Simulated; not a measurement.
# ZrO2: the cost of one run


## 1. The structure to begin with

The structure is monoclinic, space group C2/m (No. 12). Conventional cell: a = 12.350 Å, b = 3.789 Å, c = 6.624 Å, α = 90.00°, β = 107.00°, γ = 90.00°. Ti (site symmetry m) is surrounded by 5 O at 1.78 to 2.03 Å. Around Ti (site symmetry m) lie 6 O at 1.88 to 2.14 Å. Around O (site symmetry m) lie 3 Ti at 1.88 to 2.13 Å. O (site symmetry m) is surrounded by 3 Ti at 1.96 to 2.03 Å. O (site symmetry m) has 2 Ti at 1.78 to 1.88 Å as nearest neighbours. Around O (site symmetry m) lie 3 Ti at 1.98 to 2.14 Å.

As a file:

```
CELL_PARAMETERS angstrom
6.17520 -1.89446 -0.00070
6.17520 1.89446 -0.00070
-1.93583 0.00000 6.33441
ATOMIC_POSITIONS crystal
Ti 0.80567 0.80567 0.71874
Ti 0.10094 0.10094 0.70811
Ti 0.19433 0.19433 0.28126
Ti 0.89906 0.89906 0.29189
O 0.05860 0.05860 0.37313
O 0.64006 0.64006 0.70778
O 0.13175 0.13175 0.00332
O 0.94140 0.94140 0.62687
O 0.73664 0.73664 0.34581
O 0.86825 0.86825 0.99668
O 0.26336 0.26336 0.65419
O 0.35994 0.35994 0.29222
```

It goes back to an entry of the Materials Project, which need not be the stable form.

It is the result of an earlier relaxation at this level (volume 12.35 Å³/atom; gap on the mesh: 3.19 eV).

## 2. Ti → Zr: the starting cell

ZrO2 starts from the relaxed positions of TiO2, with all lengths scaled by 1.033, a guess from tabulated radii.

## 3. Probe: one point at the start (ZrO2)

File input.yaml:

```yaml
crystal:
  lattice:
    - [6.3763046851, -1.9561562638, -0.0007255167]
    - [6.3763046851, 1.9561562638, -0.0007255167]
    - [-1.9988676799, 0.0, 6.5406944578]
  atoms:
    - { symbol: Zr, position: [0.8056728361, 0.8056728361, 0.7187354011] }
    - { symbol: Zr, position: [0.1009437646, 0.1009437646, 0.7081098105] }
    - { symbol: Zr, position: [0.1943271639, 0.1943271639, 0.2812645989] }
    - { symbol: Zr, position: [0.8990562354, 0.8990562354, 0.2918901895] }
    - { symbol: O, position: [0.058595294, 0.058595294, 0.373127665] }
    - { symbol: O, position: [0.6400583484, 0.6400583484, 0.7077777613] }
    - { symbol: O, position: [0.1317543023, 0.1317543023, 0.0033152039] }
    - { symbol: O, position: [0.941404706, 0.941404706, 0.626872335] }
    - { symbol: O, position: [0.7366380379, 0.7366380379, 0.345814225] }
    - { symbol: O, position: [0.8682456977, 0.8682456977, 0.9966847961] }
    - { symbol: O, position: [0.2633619621, 0.2633619621, 0.654185775] }
    - { symbol: O, position: [0.3599416516, 0.3599416516, 0.2922222387] }
basis:
  ecutwfc: 420
kpoints:
  mp_grid: { grid: [6, 6, 4] }
hamiltonian:
  xc: pbe
scf:
  occupations: { method: gaussian, width: 0.1 }
output:
  forces: true
  stress: true
  eigenvalues: true
```

**Question.** How long does this run take on 2 threads of an x86-64 CPU, shared host, and how much memory does it need?

About 21 s, with a peak of 0.73 GiB.
